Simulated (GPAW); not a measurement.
# Tl in GPAW: settings compared

One slab, Tl, is run at these levels: RPBE, revPBE+D3(BJ)+ATM; tasks: single point, relaxation of the atoms.

Program: GPAW 26.7.0. These are calculated values, not measurements. Logs are shortened: lines on timing, memory, paths and dates and some standing lists are left out, and cuts for length are marked. The log counts tension as positive stress, the text compression.

### Step 1. The cell of the first run

The cell holds a slab with vacuum, 3 atoms: a = 3.456 Å, b = 3.456 Å, c = 20.525 Å, α = 90.00°, β = 90.00°, γ = 120.00°.

### Step 2. Single point, RPBE (the (0 0 1) slab of Tl, cut from the database cell, not relaxed)

run.py reads:

```python
import numpy as np
from ase import Atoms
from ase.dft.bandgap import bandgap
from ase.io import write
from gpaw import GPAW

atoms = Atoms(['Tl', 'Tl', 'Tl'],
              cell=[[3.4559983565, 0, 0.0],
                    [-1.7279991782, 2.9929823722, 0.0],
                    [0.0, 0.0, 20.525]],
              scaled_positions=[[0.3333333333, 0.6666666666, 0.365408039],
                                [0.6666666667, 0.3333333334, 0.5],
                                [0.3333333333, 0.6666666666, 0.634591961]],
              pbc=True)
atoms.pbc = (True, True, False)

calc = GPAW(mode='lcao',
            h=0.16,
            basis='dzp',
            xc='RPBE',
            kpts={'size': (9, 9, 1), 'gamma': True},
            occupations={'name': 'fermi-dirac', 'width': 0.05},
            convergence={'density': 1e-05, 'energy': 1e-05},
            maxiter=150,
            poissonsolver={'dipolelayer': 'xy'},
            txt='gpaw.txt')
atoms.calc = calc
energy = atoms.get_potential_energy()
forces = atoms.get_forces()
calc.write('gs.gpw')
write('result.traj', atoms)
print(f'Energy: {energy:.6f} eV')
print('Forces (eV/A):')
print(forces.round(4))
print('Fermi level:', round(calc.get_fermi_level(), 4), 'eV')
print(f'Gap: {bandgap(calc)[0]:.4f} eV, direct: {bandgap(calc, direct=True)[0]:.4f} eV')

v = calc.get_electrostatic_potential().mean(axis=(0, 1))
z = np.arange(len(v)) * atoms.cell[2, 2] / len(v)
ef = calc.get_fermi_level()
np.savetxt('planar.dat', np.c_[z, v], fmt='%.4f')
below, above = np.interp([1.5, atoms.cell[2, 2] - 1.5], z, v) - ef
print(f'Work functions: bottom {below:.4f} eV, top {above:.4f} eV')
print('Dipole moment:', *calc.get_dipole_moment().round(5), 'e A')
```

Potentials or basis: the program's PAW data sets (release 1.2.1) made for this functional, lcao:dzp.

Launch:

```sh
OMP_NUM_THREADS=1 python run.py
```

gpaw.txt:

```text
__  _  _
 | _ |_)|_||  |
 |__||  | ||/\| - 26.7.0

Input parameters:
  mode=LCAO(),
  basis={'default': 'dzp'},
  convergence={'density': 1e-05, 'energy': 1e-05},
  h=0.16,
  kpts=MonkhorstPack(size=(9, 9, 1), gamma=True),
  maxiter=150,
  occupations=Occupations(name='fermi-dirac', width=0.05),
  poissonsolver=PoissonSolver(dipolelayer='xy'),
  xc=XC(name='RPBE')

        Tl

           Tl

        Tl

Atoms  # Å, Bohr magnetons
|   | symbol |        x |        y |         z |    initial magnetic moments |
|---|--------|----------|----------|-----------|-----------------------------|
| 0 |     Tl | 0.000000 | 1.995322 |  7.500000 | ( 0.0000,  0.0000,  0.0000) |
| 1 |     Tl | 1.727999 | 0.997661 | 10.262500 | ( 0.0000,  0.0000,  0.0000) |
| 2 |     Tl | 0.000000 | 1.995322 | 13.025000 | ( 0.0000,  0.0000,  0.0000) |

Unit cell  # Å
| periodic |         x |        y |         z |   lengths |     angles |
|----------|-----------|----------|-----------|-----------|------------|
|      yes |  3.455998 | 0.000000 |  0.000000 |  3.455998 |  90.000000 |
|      yes | -1.727999 | 2.992982 |  0.000000 |  3.455998 |  90.000000 |
|       no |  0.000000 | 0.000000 | 20.525000 | 20.525000 | 120.000000 |

Number of symmetries: 12
Symmetry operations  # r_c * U_cc + t_c -> r_c
|    | kind |            matrix            |
|----|------|------------------------------|
|  0 |  σ   |  1, 1, 0,  0,-1, 0,  0, 0, 1 |
|  1 |  C2  |  1, 1, 0,  0,-1, 0,  0, 0,-1 |
|  2 |  E   |  1, 0, 0,  0, 1, 0,  0, 0, 1 |
|  3 |  σ   |  1, 0, 0,  0, 1, 0,  0, 0,-1 |
|  4 |  C3  |  0, 1, 0, -1,-1, 0,  0, 0, 1 |
|  5 |  S3  |  0, 1, 0, -1,-1, 0,  0, 0,-1 |
|  6 |  σ   |  0,-1, 0, -1, 0, 0,  0, 0, 1 |
|  7 |  C2  |  0,-1, 0, -1, 0, 0,  0, 0,-1 |
|  8 |  σ   | -1, 0, 0,  1, 1, 0,  0, 0, 1 |
|  9 |  C2  | -1, 0, 0,  1, 1, 0,  0, 0,-1 |
| 10 |  C3  | -1,-1, 0,  1, 0, 0,  0, 0, 1 |
| 11 |  S3  | -1,-1, 0,  1, 0, 0,  0, 0,-1 |

BZ-sampling:
  Number of BZ points: 81
  Number of IBZ points: 12

  Monkhorst-Pack size: [9, 9, 1]
  Monkhorst-Pack shift: [0, 0, 0]

K-points  # in reciprocal-cell coordinates
|     |                                coordinates |     weight |
|-----|--------------------------------------------|------------|
|   0 | (  0.00000000,   0.00000000,   0.00000000) | 0.01234568 |
|   1 | (  0.11111111,   0.00000000,   0.00000000) | 0.07407407 |
|   2 | (  0.22222222,  -0.11111111,   0.00000000) | 0.07407407 |
|   3 | (  0.22222222,   0.00000000,   0.00000000) | 0.07407407 |
|   4 | (  0.33333333,  -0.11111111,   0.00000000) | 0.14814815 |
|   5 | (  0.33333333,   0.00000000,   0.00000000) | 0.07407407 |
|   6 | (  0.33333333,   0.33333333,   0.00000000) | 0.02469136 |
|   7 | (  0.44444444,  -0.22222222,   0.00000000) | 0.07407407 |
|   8 | (  0.44444444,  -0.11111111,   0.00000000) | 0.14814815 |
|   9 | (  0.44444444,   0.00000000,   0.00000000) | 0.07407407 |
| ... |                                            |            |
|  11 | (  0.44444444,   0.44444444,   0.00000000) | 0.07407407 |

basis functions: 69
Spin-components: 1 (collinear spins)
Bands:           27
Projectors:      18
Spin-degeneracy: 2
Datatype:        <class 'complex'>

Parallelization:
  kpt:    1
  domain: 1
  band:   1

Density:
  Valence electrons: 39.0
  Components: 1
  Grid points: [ 20  20 128]
  Charge: 0.0  # |e|

Potential:
  Grid points: [ 20  20 128]

species:
  Tl:
    name:    Thallium
    Z:       81.0
    valence: 13
    core:    68
    charge:  0.0  # [|e|]
    compensation charges:
      type: gauss
      rc: 0.38  # [Å]
      lmax: 2
    cutoffs:
      filter: 2.11  # [Å]
      core: 2.55  # [Å]
    projectors
    | kind |    occ | energy [eV] | rcut [Å] |
    |------|--------|-------------|----------|
    |   6s |  2.000 |      -9.422 |    1.212 |
    |   6p |  1.000 |      -2.311 |    1.270 |
    |   5d | 10.000 |     -15.519 |    1.191 |
    |    s |        |      17.789 |    1.212 |
    |    p |        |      24.901 |    1.270 |
    |    d |        |      11.693 |    1.191 |

    LCAO basis set for Tl:
      Name: dzp
      File: <dir>
      Number of radial functions: 7
      Number of spherical harmonics: 23
        l=0, rc=7.3438 Bohr: 6s-sz confined orbital
        l=1, rc=11.0312 Bohr: 6p-sz confined orbital
        l=2, rc=4.8750 Bohr: 5d-sz confined orbital
        l=0, rc=4.2500 Bohr: 6s-dz split-valence wave
        l=1, rc=6.6250 Bohr: 6p-dz split-valence wave
        l=2, rc=2.9531 Bohr: 5d-dz split-valence wave
        l=2, rc=11.0312 Bohr: d-type Gaussian polarization
      Number of RI-basis functions 0

Reference energy: -1650180.794989  # eV

eigensolver:
  <gpaw.new.lcao.eigensolver.LCAOEigensolver object>
density mixing:
  MSR1-Mixer
  Pratt-step length: 0.05
  Maximum mixing coefficient: 0.75
  Old densities: 10
  SVD Regularization: 0.005
  Good broyden scale: 1.0
  Trust region scale: 1.0
  Backstep threshold: 4.0
  History deletion threshold: 6.0
  Fourier metric: weight=20.0, sigma=0.015

occupation numbers:
  Fermi-Dirac:
    width: 0.0500  # eV

FastPoissonSolver using
    Stencil: 8*3+1=25 point O(h^6) finite-difference Laplacian
    FFT axes: [np.int64(0), np.int64(1)]
    FST axes: [np.int64(2)]

Dipole correction along z-axis
xc functional:
  name: RPBE with 2 nearest neighbor stencil
interpolation: tri-quintic # 5. degree polynomial

        Tl

           Tl

        Tl

Atoms  # Å, Bohr magnetons
|   | symbol |        x |        y |         z |    initial magnetic moments |
|---|--------|----------|----------|-----------|-----------------------------|
| 0 |     Tl | 0.000000 | 1.995322 |  7.500000 | ( 0.0000,  0.0000,  0.0000) |
| 1 |     Tl | 1.727999 | 0.997661 | 10.262500 | ( 0.0000,  0.0000,  0.0000) |
| 2 |     Tl | 0.000000 | 1.995322 | 13.025000 | ( 0.0000,  0.0000,  0.0000) |

Unit cell  # Å
| periodic |         x |        y |         z |   lengths |     angles |
|----------|-----------|----------|-----------|-----------|------------|
|      yes |  3.455998 | 0.000000 |  0.000000 |  3.455998 |  90.000000 |
|      yes | -1.727999 | 2.992982 |  0.000000 |  3.455998 |  90.000000 |
|       no |  0.000000 | 0.000000 | 20.525000 | 20.525000 | 120.000000 |

Number of symmetries: 12
Symmetry operations  # r_c * U_cc + t_c -> r_c
|    | kind |            matrix            |
|----|------|------------------------------|
|  0 |  σ   |  1, 1, 0,  0,-1, 0,  0, 0, 1 |
|  1 |  C2  |  1, 1, 0,  0,-1, 0,  0, 0,-1 |
|  2 |  E   |  1, 0, 0,  0, 1, 0,  0, 0, 1 |
|  3 |  σ   |  1, 0, 0,  0, 1, 0,  0, 0,-1 |
|  4 |  C3  |  0, 1, 0, -1,-1, 0,  0, 0, 1 |
|  5 |  S3  |  0, 1, 0, -1,-1, 0,  0, 0,-1 |
|  6 |  σ   |  0,-1, 0, -1, 0, 0,  0, 0, 1 |
|  7 |  C2  |  0,-1, 0, -1, 0, 0,  0, 0,-1 |
|  8 |  σ   | -1, 0, 0,  1, 1, 0,  0, 0, 1 |
|  9 |  C2  | -1, 0, 0,  1, 1, 0,  0, 0,-1 |
| 10 |  C3  | -1,-1, 0,  1, 0, 0,  0, 0, 1 |
| 11 |  S3  | -1,-1, 0,  1, 0, 0,  0, 0,-1 |

BZ-sampling:
  Number of BZ points: 81
  Number of IBZ points: 12

  Monkhorst-Pack size: [9, 9, 1]
  Monkhorst-Pack shift: [0, 0, 0]

K-points  # in reciprocal-cell coordinates
|     |                                coordinates |     weight |
|-----|--------------------------------------------|------------|
|   0 | (  0.00000000,   0.00000000,   0.00000000) | 0.01234568 |
|   1 | (  0.11111111,   0.00000000,   0.00000000) | 0.07407407 |
|   2 | (  0.22222222,  -0.11111111,   0.00000000) | 0.07407407 |
|   3 | (  0.22222222,   0.00000000,   0.00000000) | 0.07407407 |
|   4 | (  0.33333333,  -0.11111111,   0.00000000) | 0.14814815 |
|   5 | (  0.33333333,   0.00000000,   0.00000000) | 0.07407407 |
|   6 | (  0.33333333,   0.33333333,   0.00000000) | 0.02469136 |
|   7 | (  0.44444444,  -0.22222222,   0.00000000) | 0.07407407 |
|   8 | (  0.44444444,  -0.11111111,   0.00000000) | 0.14814815 |
|   9 | (  0.44444444,   0.00000000,   0.00000000) | 0.07407407 |
| ... |                                            |            |
|  11 | (  0.44444444,   0.44444444,   0.00000000) | 0.07407407 |

basis functions: 69
Spin-components: 1 (collinear spins)
Bands:           27
Projectors:      18
Spin-degeneracy: 2
Datatype:        <class 'complex'>

Parallelization:
  kpt:    1
  domain: 1
  band:   1

Density:
  Valence electrons: 39.0
  Components: 1
  Grid points: [ 20  20 128]
  Charge: 0.0  # |e|

Potential:
  Grid points: [ 20  20 128]

species:
  Tl:
    name:    Thallium
    Z:       81.0
    valence: 13
    core:    68
    charge:  0.0  # [|e|]
    compensation charges:
      type: gauss
      rc: 0.38  # [Å]
      lmax: 2
    cutoffs:
      filter: 2.11  # [Å]
      core: 2.55  # [Å]
    projectors
    | kind |    occ | energy [eV] | rcut [Å] |
    |------|--------|-------------|----------|
    |   6s |  2.000 |      -9.422 |    1.212 |
    |   6p |  1.000 |      -2.311 |    1.270 |
    |   5d | 10.000 |     -15.519 |    1.191 |
    |    s |        |      17.789 |    1.212 |
    |    p |        |      24.901 |    1.270 |
    |    d |        |      11.693 |    1.191 |

    LCAO basis set for Tl:
      Name: dzp
      File: <dir>
      Number of radial functions: 7
      Number of spherical harmonics: 23
        l=0, rc=7.3438 Bohr: 6s-sz confined orbital
        l=1, rc=11.0312 Bohr: 6p-sz confined orbital
        l=2, rc=4.8750 Bohr: 5d-sz confined orbital
        l=0, rc=4.2500 Bohr: 6s-dz split-valence wave
        l=1, rc=6.6250 Bohr: 6p-dz split-valence wave
        l=2, rc=2.9531 Bohr: 5d-dz split-valence wave
        l=2, rc=11.0312 Bohr: d-type Gaussian polarization
      Number of RI-basis functions 0

Reference energy: -1650180.794989  # eV

eigensolver:
  <gpaw.new.lcao.eigensolver.LCAOEigensolver object>
density mixing:
  MSR1-Mixer
  Pratt-step length: 0.05
  Maximum mixing coefficient: 0.75
  Old densities: 10
  SVD Regularization: 0.005
  Good broyden scale: 1.0
  Trust region scale: 1.0
  Backstep threshold: 4.0
  History deletion threshold: 6.0
  Fourier metric: weight=20.0, sigma=0.015

occupation numbers:
  Fermi-Dirac:
    width: 0.0500  # eV

FastPoissonSolver using
    Stencil: 8*3+1=25 point O(h^6) finite-difference Laplacian
    FFT axes: [np.int64(0), np.int64(1)]
    FST axes: [np.int64(2)]

Dipole correction along z-axis
xc functional:
  name: RPBE with 2 nearest neighbor stencil
interpolation: tri-quintic # 5. degree polynomial

convergence criteria:
- Maximum integral of absolute [dens]ity change: 1e-05 electrons / valence electron
- Maximum [total energy] change in last 3 cyles: 1e-05 eV / valence electron
- Maximum integral of absolute [eigenst]ate change: 4e-08 eV^2 / valence electron
maximum number of iterations: 150

SCF iterations
|iter     | |      energy | eigst |  dens |
|---------|-|-------------|-------|-------|
|iter:   1| |   -5.305838 |      c|       |
|iter:   2| |   -5.235074 |      c| -1.36 |
|iter:   3| |   -4.923348 |      c| -1.39 |
|iter:   4| |   -4.939967 |      c| -1.93 |
|iter:   5| |   -4.929133 |      c| -2.12 |
|iter:   6| |   -4.924396 |      c| -2.30 |
|iter:   7| |   -4.924376 |      c| -3.69 |
|iter:   8| |   -4.924370c|      c| -4.26 |
|iter:   9| |   -4.924369c|      c| -4.74 |
|iter:  10| |   -4.924369c|      c| -5.44c|

Converged in 10 steps
Energy contributions relative to reference atoms: (reference = -1650180.794989)

Energy contributions:
  Kinetic:          18.068023
  Coulomb:         -15.882062
  Zero:              0.178229
  External:          0.000000
  Xc:               -7.279955
  Entropy:          -0.017206
  Spinorbit:         0.000000
  ----------------------------
  Free energy:      -4.932972
  Extrapolated:     -4.924369

dipole moment: (-2.876707, 1.660867, 0.000000)  # |e|*Ang

Fermi level: -3.510
Eigenvalues  # (at kpt = [0.000, 0.000, 0.000])
| band index |      eig [eV] | occ [0-2] |
|------------|---------------|-----------|
|          0 |       -15.398 |     2.000 |
|        ... |               |           |
|         11 |       -14.886 |     2.000 |
|         12 |       -14.886 |     2.000 |
|         13 |       -14.785 |     2.000 |
|         14 |       -14.784 |     2.000 |
|         15 |       -13.150 |     2.000 |
|         16 |       -11.831 |     2.000 |
[... 8 lines left out ...]
|         25 |         5.805 |     0.000 |
|         26 |         5.806 |     0.000 |

No gap
No difference between direct/indirect transitions
vacuum-level: 0.000  # V
Workfunctions: 3.510, 3.510 eV (top, bottom)

Forces  # eV/Ang
|        x |        y |        z |
|----------|----------|----------|
|  0.00000 |  0.00000 | -0.29175 |  # Tl   0
| -0.00000 | -0.00000 |  0.00000 |  # Tl   1
|  0.00000 | -0.00000 |  0.29175 |  # Tl   2

# Writing to gs.gpw (mode='')
```

Run time: 1.9 min. Hardware: 1 thread of Arm Neoverse V2, shared host; peak memory 0.38 GiB.

What came out:

```
Free energy                     : -4.9330 eV
Largest force                   : 0.292 eV/Å
Band gap on the k mesh          : none (metal or under the smearing width)
Dipole across the slab          : 0.00 e·Å
Work function of the upper face : 3.51 eV
Work function of the lower face : 3.51 eV
```

Forces on the atoms (eV/Å):
```
Tl   0.000  0.000 -0.292
Tl   0.000  0.000  0.000
Tl   0.000  0.000  0.292
```

Levels at points of the mesh, in eV from the Fermi level:
```
           k point  band 15  band 16  band 17  band 18  band 19  band 20  band 21  band 22  band 23  band 24
(0.00, 0.00, 0.00)   -11.27    -9.64    -8.32    -6.34    -1.83     1.01     3.99     6.65     8.38     8.38
```

Caveat: the real-space grid adds noise to forces; the basis of atomic orbitals isn't converged, which shifts pressures, moduli and gaps.

### Step 3. Relaxation of the atoms, revPBE+D3(BJ)+ATM (the (0 0 1) slab of Tl, cut from the database cell, not relaxed)

run.py reads:

```python
import numpy as np
from ase.calculators.mixing import SumCalculator
from ase.constraints import FixAtoms
from ase.io import read, write
from ase.optimize import GPMin
from ase.units import Bohr
from dftd3.ase import DFTD3
from gpaw import GPAW, PW
from gpaw.elf import elf_from_dft_calculation

atoms = read('POSCAR')
atoms.pbc = (True, True, False)
atoms.set_constraint(FixAtoms([0]))

calc = GPAW(mode=PW(450),
            xc='revPBE',
            kpts={'size': (9, 9, 1), 'gamma': True},
            occupations={'name': 'fermi-dirac', 'width': 0.05},
            nbands=32,
            convergence={'density': 1e-05, 'energy': 1e-05},
            maxiter=150,
            poissonsolver={'dipolelayer': 'xy'},
            symmetry={'extra_ids': [1, 0, 0]},
            txt='gpaw.txt')
atoms.calc = SumCalculator([calc, DFTD3(damping='d3bj', params_tweaks=dict(method='revpbe', atm=True))])
opt = GPMin(atoms, trajectory='relax.traj', logfile='-')
done = opt.run(fmax=0.02, steps=40)
calc.write('gs.gpw')
write('result.traj', atoms)
print('Converged:', done)
print('Cell:', atoms.cell.cellpar().round(4))
print('Volume:', round(atoms.get_volume(), 4))
print(atoms.get_scaled_positions().round(5))

# fields on the real-space grid
write('density.cube', atoms, data=calc.get_pseudo_density() * Bohr**3)
write('potential.cube', atoms, data=calc.get_electrostatic_potential())
write('elf.cube', atoms, data=elf_from_dft_calculation(calc).data)

v = calc.get_electrostatic_potential().mean(axis=(0, 1))
z = np.arange(len(v)) * atoms.cell[2, 2] / len(v)
ef = calc.get_fermi_level()
np.savetxt('planar.dat', np.c_[z, v], fmt='%.4f')
below, above = np.interp([1.5, atoms.cell[2, 2] - 1.5], z, v) - ef
print(f'Work functions: bottom {below:.4f} eV, top {above:.4f} eV')
print('Dipole moment:', *calc.get_dipole_moment().round(5), 'e A')
```

POSCAR reads:

```
Tl
1.0
    3.4559983565      0.0000000000      0.0000000000
   -1.7279991782      2.9929823722      0.0000000000
    0.0000000000      0.0000000000     20.5250000000
Tl
3
Direct
    0.3333333333      0.6666666666      0.3654080390
    0.6666666667      0.3333333334      0.5000000000
    0.3333333333      0.6666666666      0.6345919610
```

Potentials or basis: the program's PAW data sets (release 1.2.1) made for this functional, pw.

Launch:

```sh
OMP_NUM_THREADS=1 python run.py
```

Wall time 2.7 min (1 thread of Arm Neoverse V2, shared host); peak memory 0.22 GiB.

The run converged. Its results:

| Item | Value |
| --- | --- |
| Free energy | -7.4144 eV |
| Energy gained by relaxing | 3.3 meV/atom |
| Ionic steps | 2 |
| Band gap on the k mesh | none (metal or under the smearing width) |
| Dispersion energy per atom | -0.399 eV |
| Dipole across the slab | 0.00 e·Å |
| Work function of the upper face | 3.48 eV |
| Work function of the lower face | 3.48 eV |

Step by step:
| step | energy change (eV) | largest force (eV/Å) |
| --- | --- | --- |
| 1 | 0.0000 | 0.0958 |
| 2 | -0.0098 | 0.0211 |

Final structure:
```cif
data_structure
_symmetry_space_group_name_H-M 'P 1'
_symmetry_Int_Tables_number 1
_cell_length_a 3.4560
_cell_length_b 3.4560
_cell_length_c 20.5250
_cell_angle_alpha 90.000
_cell_angle_beta 90.000
_cell_angle_gamma 120.000
_cell_volume 212.31
loop_
_atom_site_label
_atom_site_type_symbol
_atom_site_fract_x
_atom_site_fract_y
_atom_site_fract_z
_atom_site_occupancy
Tl1 Tl 0.33333 0.66667 0.36541 1
Tl2 Tl 0.66667 0.33333 0.50658 1
Tl3 Tl 0.33333 0.66667 0.64719 1
```

Levels at points of the mesh, in eV from the Fermi level:
```csv
k point,band 16,band 17,band 18,band 19,band 20,band 21,band 22,band 23
"(0.00, 0.00, 0.00)",-9.35,-8.20,-6.52,-1.88,0.67,2.89,3.19,4.84
```

Caveat: the cutoff is short for stress and forces, so pressures can be off by a GPa or more; the real-space grid changes only in steps as the cell moves.
